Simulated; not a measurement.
# Cl on a InSb(111) slab cut from the F-43m phase: a line through a two-coordinate scan, part 3 of 4

One line of a two-coordinate grid on Cl on a InSb(111) slab cut from the F-43m phase (4 atoms of substrate and one adsorbate in a 1 × 1 cell): position of Cl5 along the second surface vector, from above In4 is varied, at position of Cl5 along the first surface vector, from above In4 = 0.000.

DFT PBE+D3(BJ), scalar-relativistic, plane waves, PAW. The steps go on from the part before.

## 6. Variant: lower_state_search off

File input.yaml:

```yaml
crystal:
  lattice:
    - [4.6293886023, 0.0, 0.0]
    - [-2.3146943012, 4.0091681336, 0.0]
    - [0.0, 0.0, 22.0151773295]
  atoms:
    - { symbol: Sb, position: [0.0, 0.0, 0.1816928358] }
    - { symbol: In, position: [0.3333333333, 0.6666666667, 0.2246164052] }
    - { symbol: Sb, position: [0.3333333333, 0.6666666667, 0.3609342971] }
    - { symbol: In, position: [0.6666666667, 0.3333333333, 0.3958713209] }
    - { symbol: Cl, position: [0.6666666667, 0.7777777778, 0.5094293433] }
basis:
  ecutwfc: 420
kpoints:
  mp_grid: { grid: [6, 6, 1] }
hamiltonian:
  xc: pbe
  pseudopotentials: { kind: paw, paw: { folder: soft_1 } }
  dispersion: d3bj
scf:
  occupations: { method: gaussian, width: 0.1 }
  lower_state_search: "off"
output:
  forces: true
  eigenvalues: true
efield:
  axis: 3
  dipole_correction: true
  ramp_width: 0.04
```

Launch:

```bash
> dft run input.yaml --threads 1 --pin off --max-ram 3072MiB --backend cpu --events-out ev --progress --plain --runs-dir out
```

The program printed:

```text
Warning: RAYON_NUM_THREADS=1 ignored (pool sized by the plan → 1); use --threads N
Engine: dft, aarch64-unknown-linux-gnu
Pseudopotentials: kind: paw
Pseudopotential: Sb, paw, valence charge 15, recommended cutoff 420 eV (normal), <dir>
Pseudopotential: In, paw, valence charge 13, recommended cutoff 420 eV (normal), <dir>
Pseudopotential: Cl, paw, valence charge 7, recommended cutoff 420 eV (normal), <dir>
Functional definition: PBE
  parameter kappa = 0.804
  parameter beta = 0.06672455060314922
  exchange = pbe_x(kappa = kappa, mu = beta*pi^2/3)
  correlation = pbe_c(beta = beta)
Crystal: 5 atoms, lattice volume = 408.602 Å³
Basis set: ecut = 420 eV, 8023 PW (Γ), exchange–correlation on 64×64×300 points (8 copies of the dense FFT grid, shifted against one another)
Bands: 38, of which v1, the nominal top of the filled ones, is band 32 counted from 1 (31 counted from 0)
Symmetry: 1 space group operations
Space group: P1 (ITA 1), of the structure as read, at distance tolerance 7.4e-5 Å
k-points: 20 of 36 (time reversal used)
Non-local potential: Sb, projectors of the file, l = 0: 2, l = 1: 2, l = 2: 2, l = 3: 1
Non-local potential: In, projectors of the file, l = 0: 2, l = 1: 2, l = 2: 2, l = 3: 1
Non-local potential: Cl, projectors of the file, l = 0: 2, l = 1: 2, l = 2: 1
PAW form: soft (Blöchl's): semilocal exchange-correlation on the pseudo side does not see the compensation charge
PAW one-centre angular grid: Sb, 590 points (default); XC on 64 Gauss nodes
PAW one-centre angular grid: In, 590 points (default); XC on 64 Gauss nodes
PAW one-centre angular grid: Cl, 110 points (default); XC on 64 Gauss nodes
Initial density: superposition of atomic densities (neutral atoms: chi_scale 0, normalization atom)
Initial wavefunctions: pseudopotential atomic-orbital guess
Functional: x = pbe(κ = 0.804, μ = 0.2195149727645171), c = pbe(β = 0.06672455060314922)
SCF iter   1: F=—  HF=-25246.426945 eV  |F-HF|=—  |Δ(HF+E_count)|=         —  Δρ=1.79e-2  dr2=6.14e0  ethr=3.10e-3  p=0.000 e·Å  D=6.49e-8 V/Å  ΔV_dip=-0.00 eV  dr2_dipole=2.15e0  V_vac-E_F(+/−)=5.92/5.92 eV  ⟨swp⟩=7.8  Hψ=3604  notcnv=0
efield: sawtooth ramp at fractional position 0.8256 (placed from the atoms, in the widest stretch of the axis that holds none; the zero of the levels goes with the place), width 0.0400; the density the first Hamiltonian is built on has a dipole p = 0.000 e·Å; the dipole correction subtracts the counter field D = 6.49e-8 V/Å, which shifts the + side's vacuum level by -0.00 eV against the − side's; the planar-averaged density in the ramp window peaks in size at 3.9e-7 e/Å³
preconditioner: auto → LDOS  [metal: Δε(μ)=0.016 eV  Ē_g=12.086 eV  σ=0.100 eV  W_gap=0.09  n_scr=68 (ndim 8)  ℏωp=12.0 eV  f_vac=0.540  D(μ)=9.48/eV (n_scr^D=68)  β→1.0]
SCF iter   2: F=—  HF=-25245.219691 eV  |F-HF|=—  |Δ(HF+E_count)|=    1.21e0  Δρ=9.90e-3  dr2=4.18e-1  ethr=3.10e-3  p=-0.230 e·Å  D=-1.02e-1 V/Å  ΔV_dip=2.24 eV  dr2_dipole=9.67e-4  V_vac-E_F(+/−)=7.75/5.51 eV  ⟨swp⟩=3.2  Hψ=1535  notcnv=0  defer=37
SCF iter   3: F=—  HF=-25245.185546 eV  |F-HF|=—  |Δ(HF+E_count)|=   3.41e-2  Δρ=5.34e-3  dr2=4.31e-1  ethr=6.63e-4  p=-0.236 e·Å  D=-1.04e-1 V/Å  ΔV_dip=2.30 eV  dr2_dipole=1.52e-1  V_vac-E_F(+/−)=7.66/5.37 eV  ⟨swp⟩=3.0  Hψ=1524  notcnv=0  defer=37
SCF iter   4: F=—  HF=-25245.124961 eV  |F-HF|=—  |Δ(HF+E_count)|=   6.06e-2  Δρ=1.52e-3  dr2=3.74e-2  ethr=6.63e-4  p=-0.291 e·Å  D=-1.29e-1 V/Å  ΔV_dip=2.84 eV  dr2_dipole=1.19e-2  V_vac-E_F(+/−)=8.00/5.16 eV  ⟨swp⟩=2.0  Hψ=868  notcnv=0  defer=37
SCF iter   5: F=—  HF=-25245.123474 eV  |F-HF|=—  |Δ(HF+E_count)|=   1.49e-3  Δρ=8.19e-4  dr2=1.57e-2  ethr=5.94e-5  p=-0.296 e·Å  D=-1.31e-1 V/Å  ΔV_dip=2.89 eV  dr2_dipole=5.23e-3  V_vac-E_F(+/−)=8.00/5.11 eV  ⟨swp⟩=1.0  Hψ=920  notcnv=0  defer=37
SCF iter   6: F=—  HF=-25245.123103 eV  |F-HF|=—  |Δ(HF+E_count)|=   3.72e-4  Δρ=4.73e-4  dr2=2.45e-3  ethr=2.49e-5  p=-0.301 e·Å  D=-1.33e-1 V/Å  ΔV_dip=2.94 eV  dr2_dipole=3.35e-4  V_vac-E_F(+/−)=7.99/5.05 eV  ⟨swp⟩=1.0  Hψ=723  notcnv=0  defer=37
SCF iter   7: F=—  HF=-25245.122700 eV  |F-HF|=—  |Δ(HF+E_count)|=   4.02e-4  Δρ=1.65e-4  dr2=7.55e-4  ethr=3.88e-6  p=-0.305 e·Å  D=-1.35e-1 V/Å  ΔV_dip=2.97 eV  dr2_dipole=1.97e-4  V_vac-E_F(+/−)=8.00/5.02 eV  ⟨swp⟩=2.0  Hψ=955  notcnv=0  defer=37
SCF iter   8: F=—  HF=-25245.122661 eV  |F-HF|=—  |Δ(HF+E_count)|=   3.88e-5  Δρ=1.19e-4  dr2=2.47e-4  ethr=1.20e-6  p=-0.305 e·Å  D=-1.35e-1 V/Å  ΔV_dip=2.98 eV  dr2_dipole=2.33e-5  V_vac-E_F(+/−)=7.99/5.02 eV  ⟨swp⟩=1.6  Hψ=754  notcnv=0  defer=37
SCF iter   9: F=—  HF=-25245.122634 eV  |F-HF|=—  |Δ(HF+E_count)|=   2.77e-5  Δρ=3.94e-5  dr2=2.53e-5  ethr=3.91e-7  p=-0.305 e·Å  D=-1.35e-1 V/Å  ΔV_dip=2.98 eV  dr2_dipole=5.16e-6  V_vac-E_F(+/−)=8.00/5.02 eV  ⟨swp⟩=2.4  Hψ=998  notcnv=0  defer=37
SCF iter  10: F=—  HF=-25245.122680 eV  |F-HF|=—  |Δ(HF+E_count)|=   4.68e-5  Δρ=1.27e-5  dr2=2.87e-6  ethr=4.02e-8  p=-0.305 e·Å  D=-1.35e-1 V/Å  ΔV_dip=2.97 eV  dr2_dipole=1.05e-6  V_vac-E_F(+/−)=7.99/5.02 eV  ⟨swp⟩=2.4  Hψ=1133  notcnv=0  defer=37
SCF iter  11: F=—  HF=-25245.122681 eV  |F-HF|=—  |Δ(HF+E_count)|=   1.10e-7  Δρ=6.06e-6  dr2=2.76e-7  ethr=4.56e-9  p=-0.305 e·Å  D=-1.35e-1 V/Å  ΔV_dip=2.97 eV  dr2_dipole=1.75e-9  V_vac-E_F(+/−)=7.99/5.02 eV  ⟨swp⟩=2.1  Hψ=1114  notcnv=0  defer=37
SCF iter  12: F=-25245.122681 eV  HF=-25245.122681 eV  |F-HF|=9.13e-9  |Δ(HF+E_count)|=   6.21e-8  Δρ=1.88e-6  dr2=2.76e-8  ethr=1.59e-10  p=-0.305 e·Å  D=-1.35e-1 V/Å  ΔV_dip=2.97 eV  dr2_dipole=3.63e-10  V_vac-E_F(+/−)=7.99/5.02 eV  ⟨swp⟩=14.7  Hψ=4075  notcnv=0
SCF 1 converged in 12 iterations: F = -25245.122681 eV  dr2 = 2.76e-8
SCF converged after 12 iterations
Free energy (F): -25245.122681 eV
Harris-Foulkes:  -25245.122681 eV  (|F-HF|=9.13e-9)
Internal energy: -25245.093293 eV  (E = F + TS)
E sigma→0 (E₀):  -25245.107987 eV
Entropy (-TS):   -0.029387 eV (-5.877 meV/atom)
Fermi energy:    -1.564770 eV
Dipole field:    D = -0.134887 V/Å  (p = -0.304586 e·Å, saw-weighted, corrected)
Work function:   Φ+ = 7.9947 eV   Φ− = 5.0251 eV
Levels:          The Fermi level and band energies are counted from a zero that moves with the ramp; work functions are not
--- Per-component energies (eV) ---
  E_band       = -1040.735491
  E_kinetic    = 908.943208
  E_local      = -33600.772473  (includes V_loc(G=0)·N_el)
  E_nonlocal   = 1465.623073
  E_hartree    = 15967.784470
  E_xc         = -586.418615
  E_vxc        = -470.433249  (∫ρ·V_xc dr)
  E_paw        = -18166.183750  (= ΣΔE_a)
  E_vpaw       = -1273.793010  (= ΣTr[D̂ρ^β])
  E_aug_tail   = 0.000661  (compensation charges beyond the density's cutoff)
  E_efield     = 0.020542  (sawtooth field / dipole correction)
  E_vefield    = -5.893889  (∫n·V_field dr)
  E_ewald      = 8766.957102
  E_disp       = -1.047511  (pairwise vdW)
  E_smearing   = -0.029387  (= −TS)
  E_closure    = 0.000000  (closes the sum)
  Σ components = -25245.122681   (vs F -25245.122681, Δ=0.00e0)
--- Forces (eV/Å), atoms counted from 1 ---
  atom   1  Sb     0.00217537     0.00053558     0.04696010
  atom   2  In    -0.00246806     0.00281682     0.29821974
  atom   3  Sb    -0.07171839     0.01626492    -0.28094101
  atom   4  In    -0.03081954     0.26734294     1.40463770
  atom   5  Cl     0.10283339    -0.28696602    -1.46888610
  max |Σ_I F_I| component: 9.57e-6 eV/Å
--- Band table (eV; the first three rows and the last of 20) ---
  k-point 0: bands = ["-30.1407", "-30.1369", "-30.1240", "-30.1077", "-30.0953", "-29.6402", "-29.6303", "-29.6283", "-29.6221", "-29.6132", "-16.0257", "-16.0191", "-16.0013", "-15.9470", "-15.9373", "-15.6344", "-15.6015", "-15.5981", "-15.5408", "-15.5388", "-14.1411", "-11.5036", "-10.7360", "-5.3395", "-3.2778", "-2.3363", "-2.2488", "-1.9038", "-1.8292", "-1.7905", "-1.3973", "-1.3789", "-0.7996", "-0.5396", "1.7725", "2.2583", "2.3231", "2.6180"]
  k-point 1: bands = ["-30.1405", "-30.1370", "-30.1239", "-30.1076", "-30.0953", "-29.6401", "-29.6302", "-29.6281", "-29.6220", "-29.6132", "-16.0345", "-16.0134", "-15.9955", "-15.9494", "-15.9361", "-15.6353", "-15.6028", "-15.5952", "-15.5423", "-15.5373", "-14.1269", "-11.3046", "-10.5434", "-5.4557", "-4.1421", "-3.2938", "-2.6614", "-2.3629", "-2.1218", "-1.9085", "-1.7445", "-1.4377", "0.0713", "0.5628", "1.5597", "2.5154", "2.6276", "2.8470"]
  k-point 2: bands = ["-30.1403", "-30.1372", "-30.1238", "-30.1073", "-30.0952", "-29.6401", "-29.6300", "-29.6277", "-29.6218", "-29.6130", "-16.0509", "-16.0037", "-15.9869", "-15.9528", "-15.9317", "-15.6442", "-15.6009", "-15.5886", "-15.5456", "-15.5323", "-14.0985", "-10.7920", "-10.0643", "-6.2947", "-5.7076", "-3.7134", "-3.0852", "-2.6009", "-2.3625", "-2.2066", "-1.9941", "-1.5050", "-0.0446", "0.4937", "1.4216", "2.2671", "3.6153", "3.6869"]
  k-point 19: bands = ["-30.1413", "-30.1364", "-30.1235", "-30.1071", "-30.0952", "-29.6407", "-29.6293", "-29.6274", "-29.6215", "-29.6133", "-16.0712", "-15.9868", "-15.9776", "-15.9535", "-15.9350", "-15.6518", "-15.5979", "-15.5850", "-15.5458", "-15.5303", "-14.0822", "-10.4267", "-9.7524", "-6.8809", "-6.5061", "-3.5228", "-3.2495", "-2.7825", "-2.5267", "-2.1807", "-1.9925", "-1.8166", "-0.0946", "0.3642", "1.2246", "1.8349", "3.8021", "4.4516"]
```

Wall time 30 s (1 thread of Arm Neoverse V1, shared host); peak memory 0.59 GiB.

```tsv
run	ending	energy change	gap (eV)	force (eV/Å)	cycles	time
step 5	converged	0	0.00	1.50	12	44 s
variant	converged	0.0 meV/atom	0.00	1.50	12	30 s
```

The changed input (search for lower states) leaves the energy the same to the digits printed.

## 7. Point (0/9, 6/9) of the map's two axes

File input.yaml:

```yaml
crystal:
  lattice:
    - [4.6293886023, 0.0, 0.0]
    - [-2.3146943012, 4.0091681336, 0.0]
    - [0.0, 0.0, 22.0151773295]
  atoms:
    - { symbol: Sb, position: [0.0, 0.0, 0.1816928358] }
    - { symbol: In, position: [0.3333333333, 0.6666666667, 0.2246164052] }
    - { symbol: Sb, position: [0.3333333333, 0.6666666667, 0.3609342971] }
    - { symbol: In, position: [0.6666666667, 0.3333333333, 0.3958713209] }
    - { symbol: Cl, position: [0.6666666667, 1.0, 0.5094293433] }
basis:
  ecutwfc: 420
kpoints:
  mp_grid: { grid: [6, 6, 1] }
hamiltonian:
  xc: pbe
  pseudopotentials: { kind: paw, paw: { folder: soft_1 } }
  dispersion: d3bj
scf:
  occupations: { method: gaussian, width: 0.1 }
output:
  forces: true
  eigenvalues: true
efield:
  axis: 3
  dipole_correction: true
  ramp_width: 0.04
```

Launch:

```bash
> dft run input.yaml --threads 1 --pin off --max-ram 3072MiB --backend cpu --events-out ev --progress --plain --runs-dir out
```

The program printed:

```text
Warning: RAYON_NUM_THREADS=1 ignored (pool sized by the plan → 1); use --threads N
Engine: dft, aarch64-unknown-linux-gnu
Pseudopotentials: kind: paw
Pseudopotential: Sb, paw, valence charge 15, recommended cutoff 420 eV (normal), <dir>
Pseudopotential: In, paw, valence charge 13, recommended cutoff 420 eV (normal), <dir>
Pseudopotential: Cl, paw, valence charge 7, recommended cutoff 420 eV (normal), <dir>
Functional definition: PBE
  parameter kappa = 0.804
  parameter beta = 0.06672455060314922
  exchange = pbe_x(kappa = kappa, mu = beta*pi^2/3)
  correlation = pbe_c(beta = beta)
Crystal: 5 atoms, lattice volume = 408.602 Å³
Basis set: ecut = 420 eV, 8023 PW (Γ), exchange–correlation on 64×64×300 points (8 copies of the dense FFT grid, shifted against one another)
Bands: 38, of which v1, the nominal top of the filled ones, is band 32 counted from 1 (31 counted from 0)
Symmetry: 1 space group operations
Space group: P1 (ITA 1), of the structure as read, at distance tolerance 7.4e-5 Å
k-points: 20 of 36 (time reversal used)
Non-local potential: Sb, projectors of the file, l = 0: 2, l = 1: 2, l = 2: 2, l = 3: 1
Non-local potential: In, projectors of the file, l = 0: 2, l = 1: 2, l = 2: 2, l = 3: 1
Non-local potential: Cl, projectors of the file, l = 0: 2, l = 1: 2, l = 2: 1
PAW form: soft (Blöchl's): semilocal exchange-correlation on the pseudo side does not see the compensation charge
PAW one-centre angular grid: Sb, 590 points (default); XC on 64 Gauss nodes
PAW one-centre angular grid: In, 590 points (default); XC on 64 Gauss nodes
PAW one-centre angular grid: Cl, 110 points (default); XC on 64 Gauss nodes
Initial density: superposition of atomic densities (neutral atoms: chi_scale 0, normalization atom)
Initial wavefunctions: pseudopotential atomic-orbital guess
Functional: x = pbe(κ = 0.804, μ = 0.2195149727645171), c = pbe(β = 0.06672455060314922)
SCF iter   1: F=—  HF=-25246.534616 eV  |F-HF|=—  |Δ(HF+E_count)|=         —  Δρ=1.74e-2  dr2=5.38e0  ethr=3.10e-3  p=0.000 e·Å  D=6.49e-8 V/Å  ΔV_dip=-0.00 eV  dr2_dipole=1.85e0  V_vac-E_F(+/−)=5.92/5.92 eV  ⟨swp⟩=7.8  Hψ=3583  notcnv=0
efield: sawtooth ramp at fractional position 0.8256 (placed from the atoms, in the widest stretch of the axis that holds none; the zero of the levels goes with the place), width 0.0400; the density the first Hamiltonian is built on has a dipole p = 0.000 e·Å; the dipole correction subtracts the counter field D = 6.49e-8 V/Å, which shifts the + side's vacuum level by -0.00 eV against the − side's; the planar-averaged density in the ramp window peaks in size at 3.9e-7 e/Å³
preconditioner: auto → LDOS  [metal: Δε(μ)=0.006 eV  Ē_g=12.119 eV  σ=0.100 eV  W_gap=0.03  n_scr=68 (ndim 8)  ℏωp=12.0 eV  f_vac=0.541  D(μ)=9.41/eV (n_scr^D=68)  β→1.0]
SCF iter   2: F=—  HF=-25245.480641 eV  |F-HF|=—  |Δ(HF+E_count)|=    1.05e0  Δρ=9.43e-3  dr2=4.06e-1  ethr=3.10e-3  p=-0.215 e·Å  D=-9.51e-2 V/Å  ΔV_dip=2.09 eV  dr2_dipole=7.93e-3  V_vac-E_F(+/−)=7.65/5.55 eV  ⟨swp⟩=3.0  Hψ=1529  notcnv=0  defer=37
SCF iter   3: F=—  HF=-25245.446536 eV  |F-HF|=—  |Δ(HF+E_count)|=   3.41e-2  Δρ=5.56e-3  dr2=3.77e-1  ethr=6.44e-4  p=-0.226 e·Å  D=-1.00e-1 V/Å  ΔV_dip=2.21 eV  dr2_dipole=1.24e-1  V_vac-E_F(+/−)=7.60/5.39 eV  ⟨swp⟩=3.0  Hψ=1536  notcnv=0  defer=37
SCF iter   4: F=—  HF=-25245.382945 eV  |F-HF|=—  |Δ(HF+E_count)|=   6.36e-2  Δρ=1.78e-3  dr2=6.82e-2  ethr=5.98e-4  p=-0.285 e·Å  D=-1.26e-1 V/Å  ΔV_dip=2.78 eV  dr2_dipole=2.54e-2  V_vac-E_F(+/−)=7.97/5.19 eV  ⟨swp⟩=2.5  Hψ=1190  notcnv=0  defer=37
SCF iter   5: F=—  HF=-25245.380442 eV  |F-HF|=—  |Δ(HF+E_count)|=   2.50e-3  Δρ=6.79e-4  dr2=5.84e-3  ethr=1.08e-4  p=-0.283 e·Å  D=-1.25e-1 V/Å  ΔV_dip=2.76 eV  dr2_dipole=8.11e-4  V_vac-E_F(+/−)=7.91/5.15 eV  ⟨swp⟩=1.0  Hψ=920  notcnv=0  defer=37
SCF iter   6: F=—  HF=-25245.380310 eV  |F-HF|=—  |Δ(HF+E_count)|=   1.31e-4  Δρ=4.09e-4  dr2=3.59e-3  ethr=9.28e-6  p=-0.293 e·Å  D=-1.30e-1 V/Å  ΔV_dip=2.86 eV  dr2_dipole=1.29e-3  V_vac-E_F(+/−)=7.93/5.07 eV  ⟨swp⟩=2.0  Hψ=1128  notcnv=0  defer=37
SCF iter   7: F=—  HF=-25245.380064 eV  |F-HF|=—  |Δ(HF+E_count)|=   2.46e-4  Δρ=1.46e-4  dr2=6.60e-4  ethr=5.70e-6  p=-0.296 e·Å  D=-1.31e-1 V/Å  ΔV_dip=2.89 eV  dr2_dipole=2.70e-4  V_vac-E_F(+/−)=7.93/5.04 eV  ⟨swp⟩=1.0  Hψ=723  notcnv=0  defer=37
SCF iter   8: F=—  HF=-25245.380046 eV  |F-HF|=—  |Δ(HF+E_count)|=   1.83e-5  Δρ=7.80e-5  dr2=9.38e-5  ethr=1.05e-6  p=-0.296 e·Å  D=-1.31e-1 V/Å  ΔV_dip=2.89 eV  dr2_dipole=4.09e-8  V_vac-E_F(+/−)=7.92/5.03 eV  ⟨swp⟩=1.2  Hψ=730  notcnv=0  defer=37
SCF iter   9: F=—  HF=-25245.380083 eV  |F-HF|=—  |Δ(HF+E_count)|=   3.69e-5  Δρ=3.29e-5  dr2=2.66e-5  ethr=1.49e-7  p=-0.297 e·Å  D=-1.31e-1 V/Å  ΔV_dip=2.89 eV  dr2_dipole=3.34e-6  V_vac-E_F(+/−)=7.92/5.03 eV  ⟨swp⟩=2.0  Hψ=921  notcnv=0  defer=37
SCF iter  10: F=—  HF=-25245.380081 eV  |F-HF|=—  |Δ(HF+E_count)|=   2.13e-6  Δρ=1.55e-5  dr2=3.77e-6  ethr=4.22e-8  p=-0.296 e·Å  D=-1.31e-1 V/Å  ΔV_dip=2.89 eV  dr2_dipole=1.69e-6  V_vac-E_F(+/−)=7.92/5.03 eV  ⟨swp⟩=2.0  Hψ=917  notcnv=0  defer=37
SCF iter  11: F=—  HF=-25245.380081 eV  |F-HF|=—  |Δ(HF+E_count)|=   2.98e-9  Δρ=5.46e-6  dr2=2.70e-7  ethr=5.99e-9  p=-0.296 e·Å  D=-1.31e-1 V/Å  ΔV_dip=2.89 eV  dr2_dipole=6.43e-8  V_vac-E_F(+/−)=7.92/5.04 eV  ⟨swp⟩=2.1  Hψ=1163  notcnv=0  defer=37
SCF iter  12: F=-25245.380081 eV  HF=-25245.380081 eV  |F-HF|=3.76e-8  |Δ(HF+E_count)|=   1.30e-7  Δρ=1.91e-6  dr2=2.21e-8  ethr=1.59e-10  p=-0.296 e·Å  D=-1.31e-1 V/Å  ΔV_dip=2.89 eV  dr2_dipole=3.44e-9  V_vac-E_F(+/−)=7.92/5.04 eV  ⟨swp⟩=14.9  Hψ=3956  notcnv=0
SCF 1 converged in 12 iterations: F = -25245.380081 eV  dr2 = 2.21e-8
SCF converged after 12 iterations
Free energy (F): -25245.380081 eV
Harris-Foulkes:  -25245.380081 eV  (|F-HF|=3.76e-8)
Internal energy: -25245.351362 eV  (E = F + TS)
E sigma→0 (E₀):  -25245.365721 eV
Entropy (-TS):   -0.028719 eV (-5.744 meV/atom)
Fermi energy:    -1.561962 eV
Dipole field:    D = -0.131019 V/Å  (p = -0.295852 e·Å, saw-weighted, corrected)
Work function:   Φ+ = 7.9214 eV   Φ− = 5.0370 eV
Levels:          The Fermi level and band energies are counted from a zero that moves with the ramp; work functions are not
--- Per-component energies (eV) ---
  E_band       = -1038.384066
  E_kinetic    = 909.399989
  E_local      = -33619.367049  (includes V_loc(G=0)·N_el)
  E_nonlocal   = 1465.697406
  E_hartree    = 15978.330259
  E_xc         = -586.477281
  E_vxc        = -470.561127  (∫ρ·V_xc dr)
  E_paw        = -18166.617926  (= ΣΔE_a)
  E_vpaw       = -1274.494398  (= ΣTr[D̂ρ^β])
  E_aug_tail   = 0.000664  (compensation charges beyond the density's cutoff)
  E_efield     = 0.019381  (sawtooth field / dipole correction)
  E_vefield    = -5.726015  (∫n·V_field dr)
  E_ewald      = 8774.708020
  E_disp       = -1.044826  (pairwise vdW)
  E_smearing   = -0.028719  (= −TS)
  E_closure    = -0.000000  (closes the sum)
  Σ components = -25245.380081   (vs F -25245.380081, Δ=0.00e0)
--- Forces (eV/Å), atoms counted from 1 ---
  atom   1  Sb    -0.00110607     0.00301555     0.04361737
  atom   2  In     0.00686509    -0.00054576     0.34426401
  atom   3  Sb     0.00800870    -0.11359318    -0.43497976
  atom   4  In     0.35552890    -0.39814884     1.70572760
  atom   5  Cl    -0.36929507     0.50927581    -1.65860523
  max |Σ_I F_I| component: 2.40e-5 eV/Å
--- Band table (eV; the first three rows and the last of 20) ---
  k-point 0: bands = ["-30.0692", "-30.0605", "-30.0458", "-30.0334", "-30.0196", "-29.6215", "-29.6096", "-29.6079", "-29.6048", "-29.5929", "-15.9098", "-15.8918", "-15.8777", "-15.8238", "-15.8037", "-15.6051", "-15.5762", "-15.5720", "-15.5153", "-15.5113", "-14.2318", "-11.4349", "-10.7055", "-5.3177", "-3.4443", "-2.2646", "-2.2121", "-1.9584", "-1.8650", "-1.6867", "-1.3702", "-1.3400", "-0.7636", "-0.5127", "1.9093", "2.3124", "2.4640", "2.6529"]
  k-point 1: bands = ["-30.0693", "-30.0604", "-30.0457", "-30.0332", "-30.0196", "-29.6217", "-29.6092", "-29.6078", "-29.6047", "-29.5930", "-15.9295", "-15.8795", "-15.8650", "-15.8264", "-15.8050", "-15.6079", "-15.5767", "-15.5675", "-15.5142", "-15.5129", "-14.2166", "-11.2378", "-10.5141", "-5.4349", "-4.1695", "-3.2430", "-2.5558", "-2.4435", "-2.1723", "-1.9298", "-1.6922", "-1.5183", "0.1260", "0.6091", "1.9066", "2.4244", "2.7063", "2.9441"]
  k-point 2: bands = ["-30.0696", "-30.0602", "-30.0455", "-30.0328", "-30.0196", "-29.6220", "-29.6084", "-29.6075", "-29.6043", "-29.5931", "-15.9535", "-15.8622", "-15.8487", "-15.8317", "-15.8065", "-15.6195", "-15.5718", "-15.5603", "-15.5170", "-15.5090", "-14.1864", "-10.7305", "-10.0386", "-6.2518", "-5.6746", "-3.6541", "-3.0461", "-2.6908", "-2.3968", "-2.2374", "-1.9469", "-1.6293", "0.0498", "0.5264", "1.7558", "2.3365", "3.6616", "3.7433"]
  k-point 19: bands = ["-30.0685", "-30.0606", "-30.0458", "-30.0332", "-30.0191", "-29.6211", "-29.6091", "-29.6080", "-29.6044", "-29.5923", "-15.9416", "-15.8847", "-15.8469", "-15.8284", "-15.7995", "-15.6237", "-15.5688", "-15.5603", "-15.5215", "-15.5024", "-14.1771", "-10.3454", "-9.7288", "-6.8180", "-6.4754", "-3.6052", "-3.1678", "-2.8789", "-2.4974", "-2.2940", "-2.0466", "-1.6925", "0.2126", "0.3981", "1.0787", "1.9671", "3.8645", "4.5114"]
```

Wall time 33 s (1 thread of Arm Neoverse V1, shared host); peak memory 0.59 GiB.

Read from this run: work function 7.92 eV (top face), 5.04 eV (bottom face); dipole along +c -0.296 e·Å per cell.

(Part 3 of 4 ends here.)
